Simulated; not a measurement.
# BAs+ (quartet): one geometry, many settings at distance B1–As2 = 5.234 Å, part 2 of 2

Gaussian basis; the settings change from run to run.

## 7. MRCISD+Q(3,7)/cc-pVDZ

File in.yaml:

```yaml
crystal:
  periodic: [false, false, false]
  atoms:
    - {symbol: B, position_ang: [0.000000, 0.000000, 0.000000]}
    - {symbol: As, position_ang: [0.000000, 0.000000, 5.234000]}
basis:
  gaussian: {orbitals: cc-pVDZ}
total_charge: 1
magnetization: {spin_polarized: false, initial_magnetization: 3}
correlation: {method: fic_mrcisd_q, electrons: outside_noble_gas, active_space: {window: {electrons: 3, orbitals: 7}}}
```

Command:

```sh
> dft run in.yaml --threads 1 --pin off --events-out ev --progress --plain --max-ram 2393MiB
```

What it wrote:

```text
Functional definition: HF
  name "HF"
  cite "Fock, Z. Phys. 61, 126 (1930) doi:10.1007/BF01340294"
  parent pbe
  exchange = exact_x
  correlation = 0
462 factors; integrals over basis functions are off by at most 3.3e-4 eV
mean field evaluation 1: about -61453.9788 eV, gradient 8.0e0 eV
mean field evaluation 2: about -61453.9808 eV, gradient 8.0e0 eV
mean field evaluation 4: about -61454.0498 eV, gradient 6.0e0 eV
mean field evaluation 8: about -61454.1357 eV, gradient 4.4e0 eV
mean field evaluation 16: about -61454.2460 eV, gradient 2.6e-6 eV
mean field -61454.24598218 eV, -2258.4018846610 hartree, gradient 2.6e-6 eV, S^2 3.750000; 0 other end points of the search recorded, 0 dependent functions left out
reference -61454.24598218 eV, -2258.4018846610 hartree; 20, 17 occupied and 21, 24 virtual orbitals, 462 factors
state -61454.48111694 eV, -2258.4105257041 hartree
contracted CI cycle   1: correlation 0.00000000 eV, 0.0000000000 hartree, residual 1.00e1 eV
contracted CI cycle   2: correlation -2.88786975 eV, -0.1061272557 hartree, residual 2.35e0 eV
contracted CI cycle   3: correlation -3.05662906 eV, -0.1123290459 hartree, residual 5.86e-1 eV
contracted CI cycle   4: correlation -3.06536287 eV, -0.1126500076 hartree, residual 1.22e-1 eV
contracted CI cycle   5: correlation -3.06569985 eV, -0.1126623915 hartree, residual 2.36e-2 eV
contracted CI cycle   6: correlation -3.06571343 eV, -0.1126628907 hartree, residual 6.68e-3 eV
contracted CI cycle   7: correlation -3.06571565 eV, -0.1126629722 hartree, residual 4.53e-3 eV
contracted CI cycle   8: correlation -3.06571656 eV, -0.1126630054 hartree, residual 2.56e-3 eV
contracted CI cycle   9: correlation -3.06571673 eV, -0.1126630116 hartree, residual 8.03e-4 eV
state -61454.48111694 eV, -2258.4105257041 hartree; corrected -61457.90392744 eV, -2258.5363116699 hartree
Total energy: -61457.90392744 eV, -2258.5363116699 hartree
```

Wall time 6.5 s (1 thread of Arm Neoverse V1, shared host).

From the report: 11 determinants; active occupations 1.00, 1.00, 1.00, 0.00, 0.00, 0.00, 0.00.

## 8. CISD/def2-SVP

File in.yaml:

```yaml
crystal:
  periodic: [false, false, false]
  atoms:
    - {symbol: B, position_ang: [0.000000, 0.000000, 0.000000]}
    - {symbol: As, position_ang: [0.000000, 0.000000, 5.234000]}
basis:
  gaussian: {orbitals: def2-SVP}
total_charge: 1
magnetization: {spin_polarized: false, initial_magnetization: 3}
correlation: {active_space: {ras: {orbitals: [2, 3, 26], electrons: 7, max_holes: 2, max_particles: 2}, fixed_orbitals: true}}
scf: {lower_state_search: off}
```

The command is unchanged.

What it wrote:

```text
Functional definition: HF
  name "HF"
  cite "Fock, Z. Phys. 61, 126 (1930) doi:10.1007/BF01340294"
  parent pbe
  exchange = exact_x
  correlation = 0
these checks for a lower state are left out or cut short: stability, starts, cluster_reference, orbital_swaps, neighbouring_geometries, increment
460 factors; integrals over basis functions are off by at most 2.7e-4 eV
mean field evaluation 1: about -61446.2554 eV, gradient 9.7e0 eV
mean field evaluation 2: about -61446.2564 eV, gradient 9.7e0 eV
mean field evaluation 4: about -61446.3007 eV, gradient 6.5e0 eV
mean field evaluation 8: about -61446.4099 eV, gradient 4.9e0 eV
mean field evaluation 16: about -61446.5593 eV, gradient 1.6e-6 eV
mean field -61446.55934828 eV, -2258.1194060755 hartree, gradient 1.6e-6 eV, S^2 3.750000; 0 other end points of the search recorded, 0 dependent functions left out
reference -61446.55934828 eV, -2258.1194060755 hartree; 20, 17 occupied and 26, 29 virtual orbitals, 460 factors
state -61449.88941926 eV, -2258.2417839268 hartree
Total energy: -61449.88941926 eV, -2258.2417839268 hartree
Checks for a lower state left out: stability, starts, cluster_reference, orbital_swaps, neighbouring_geometries, increment
```

Run time: 1.6 s. Hardware: 1 thread of Arm Neoverse V1, shared host.

From the report: 9,857 determinants.

## 9. BCCD on ROHF/cc-pVDZ

File in.yaml:

```yaml
crystal:
  periodic: [false, false, false]
  atoms:
    - {symbol: B, position_ang: [0.000000, 0.000000, 0.000000]}
    - {symbol: As, position_ang: [0.000000, 0.000000, 5.234000]}
basis:
  gaussian: {orbitals: cc-pVDZ}
total_charge: 1
magnetization: {spin_polarized: false, initial_magnetization: 3}
correlation: {method: bccd, electrons: outside_noble_gas}
scf: {lower_state_search: off}
```

The command is unchanged.

What it wrote:

```text
Functional definition: HF
  name "HF"
  cite "Fock, Z. Phys. 61, 126 (1930) doi:10.1007/BF01340294"
  parent pbe
  exchange = exact_x
  correlation = 0
these checks for a lower state are left out or cut short: stability, starts, cluster_reference, orbital_swaps, neighbouring_geometries, increment
462 factors; integrals over basis functions are off by at most 3.3e-4 eV
mean field evaluation 1: about -61453.9788 eV, gradient 8.0e0 eV
mean field evaluation 2: about -61453.9808 eV, gradient 8.0e0 eV
mean field evaluation 4: about -61454.0498 eV, gradient 6.0e0 eV
mean field evaluation 8: about -61454.1357 eV, gradient 4.4e0 eV
mean field evaluation 16: about -61454.2460 eV, gradient 2.6e-6 eV
mean field -61454.24598218 eV, -2258.4018846610 hartree, gradient 2.6e-6 eV, S^2 3.750000; 0 other end points of the search recorded, 0 dependent functions left out
15 core orbitals not correlated: weight in the atoms' cores, before any rotation towards them, 1.000 or more for the frozen orbitals, at most 0.000 for the correlated occupied ones
reference -61454.24598218 eV, -2258.4018846610 hartree; 5, 2 occupied and 21, 24 virtual orbitals, 462 factors
second order -2.38095666 eV of doubles, -0.00063141 eV of singles
cycle   1  -3.05718556 eV  change   -6.8e-1 eV  update   8.2e-2
cycle   2  -3.46194313 eV  change   -4.0e-1 eV  update   3.9e-2
cycle   3  -3.48710250 eV  change   -2.5e-2 eV  update   7.9e-3
cycle   4  -3.48905194 eV  change   -1.9e-3 eV  update   3.5e-3
cycle   5  -3.49071314 eV  change   -1.7e-3 eV  update   1.1e-3
cycle   6  -3.49036617 eV  change    3.5e-4 eV  update   6.5e-4
cycle   7  -3.48946280 eV  change    9.0e-4 eV  update   5.2e-4
cycle   8  -3.48958808 eV  change   -1.3e-4 eV  update   2.6e-4
cycle   9  -3.48974242 eV  change   -1.5e-4 eV  update   7.7e-5
cycle  10  -3.48965843 eV  change    8.4e-5 eV  update   2.5e-5
cycle  11  -3.48967189 eV  change   -1.3e-5 eV  update   1.6e-5
cycle  12  -3.48965861 eV  change    1.3e-5 eV  update   7.0e-6
cycle  13  -3.48965652 eV  change    2.1e-6 eV  update   2.9e-6
Total energy: -61457.73563869 eV, -2258.5301271726 hartree
Checks for a lower state left out: stability, starts, cluster_reference, orbital_swaps, neighbouring_geometries, increment
```

Run time: 0.66 s. Hardware: 1 thread of Arm Neoverse V1, shared host.

From the report: correlation -3.4897 eV; largest double amplitude 0.15.

## 10. MP2 on UHF/cc-pVDZ

File in.yaml:

```yaml
crystal:
  periodic: [false, false, false]
  atoms:
    - {symbol: B, position_ang: [0.000000, 0.000000, 0.000000]}
    - {symbol: As, position_ang: [0.000000, 0.000000, 5.234000]}
basis:
  gaussian: {orbitals: cc-pVDZ}
total_charge: 1
magnetization: {spin_polarized: true, initial_magnetization: 3}
correlation: {method: mp2, electrons: outside_noble_gas}
output: {forces: true}
```

Launched as before.

What it wrote:

```text
Functional definition: HF
  name "HF"
  cite "Fock, Z. Phys. 61, 126 (1930) doi:10.1007/BF01340294"
  parent pbe
  exchange = exact_x
  correlation = 0
462 factors; integrals over basis functions are off by at most 3.3e-4 eV
mean field evaluation 1: about -61453.8169 eV, gradient 7.3e0 eV
mean field evaluation 2: about -61453.8216 eV, gradient 7.3e0 eV
mean field evaluation 4: about -61454.2631 eV, gradient 4.6e-1 eV
mean field evaluation 8: about -61454.2667 eV, gradient 8.3e-4 eV
mean field evaluation 16: about -61454.2209 eV, gradient 4.9e-1 eV
mean field evaluation 32: about -61454.2208 eV, gradient 4.9e-1 eV
mean field -61454.26673286 eV, -2258.4026472345 hartree, gradient 3.0e-6 eV, S^2 3.750842; 6 other end points of the search recorded, 0 dependent functions left out
15 core orbitals not correlated: weight in the atoms' cores, before any rotation towards them, 1.000 or more for the frozen orbitals, at most 0.000 for the correlated occupied ones
reference -61454.26673286 eV, -2258.4026472345 hartree; 5, 2 occupied and 21, 24 virtual orbitals, 462 factors
second order -2.37556535 eV of doubles, -0.00000000 eV of singles
the calculation of the forces begins
Total energy: -61456.64229821 eV, -2258.4899476508 hartree
Atom 0 at     0.000000     0.000000     0.000000 Å, force     0.000000     0.000000     0.046559 eV/Å
Atom 1 at     0.000000     0.000000     5.234000 Å, force    -0.000000    -0.000000    -0.046559 eV/Å
Dipole moment:     0.000000     0.000000    -4.428795 e Å
```

It took 1.1 s on 1 thread of Arm Neoverse V1, shared host.

From the report: ⟨S²⟩ of the determinant 3.751 (pure quartet: 3.75).

## 11. The runs in one table

Where basis and cores are those of an earlier FCI/cc-pVDZ run (-61457.7641 eV), and the state is the same kind, the miss against it is given. † marks a result that the program doubts.

```tsv
level	correlated	functions	energy (eV)	from FCI (meV)	time
HF/def2-mTZVP		55	-61455.0461		1.3 s
BCCD(T) on UHF/def2-SVP	valence	46	-61453.2773		11 s
BCCD on UHF/cc-pVDZ	outside noble gas	41	-61457.7520	12.1	4.7 s
BCCD(T) on UHF/def2-SVP	valence	46	-61453.2774		8.5 s
CCSD/cc-pVDZ (beside a point charge, on r2SCAN orbitals) †	outside noble gas	41	-61459.6305		20 s
MRCISD+Q(3,7)/cc-pVDZ	outside noble gas	41	-61457.9039	-139.8	6.5 s
CISD/def2-SVP	outside noble gas	46	-61449.8894		1.6 s
BCCD on ROHF/cc-pVDZ	outside noble gas	41	-61457.7356	28.5	0.66 s
MP2 on UHF/cc-pVDZ	outside noble gas	41	-61456.6423	1121.8	1.1 s
```

## 12. Results

What follows sums up all 2 parts.

```
quantity                                                             value
    runs                                                                 9
quickest                                      BCCD on ROHF/cc-pVDZ, 0.66 s
 slowest  CCSD/cc-pVDZ (beside a point charge, on r2SCAN orbitals) †, 20 s
```

What this shows: Total energies in different bases, with other cores or another treatment of relativity can't be set against each other. CCSD/cc-pVDZ (beside a point charge, on r2SCAN orbitals) † took 30 times as long as BCCD on ROHF/cc-pVDZ; the jobs differ in more than the method. Among the correlated runs with a miss given, it spans -140 to +1122 meV.
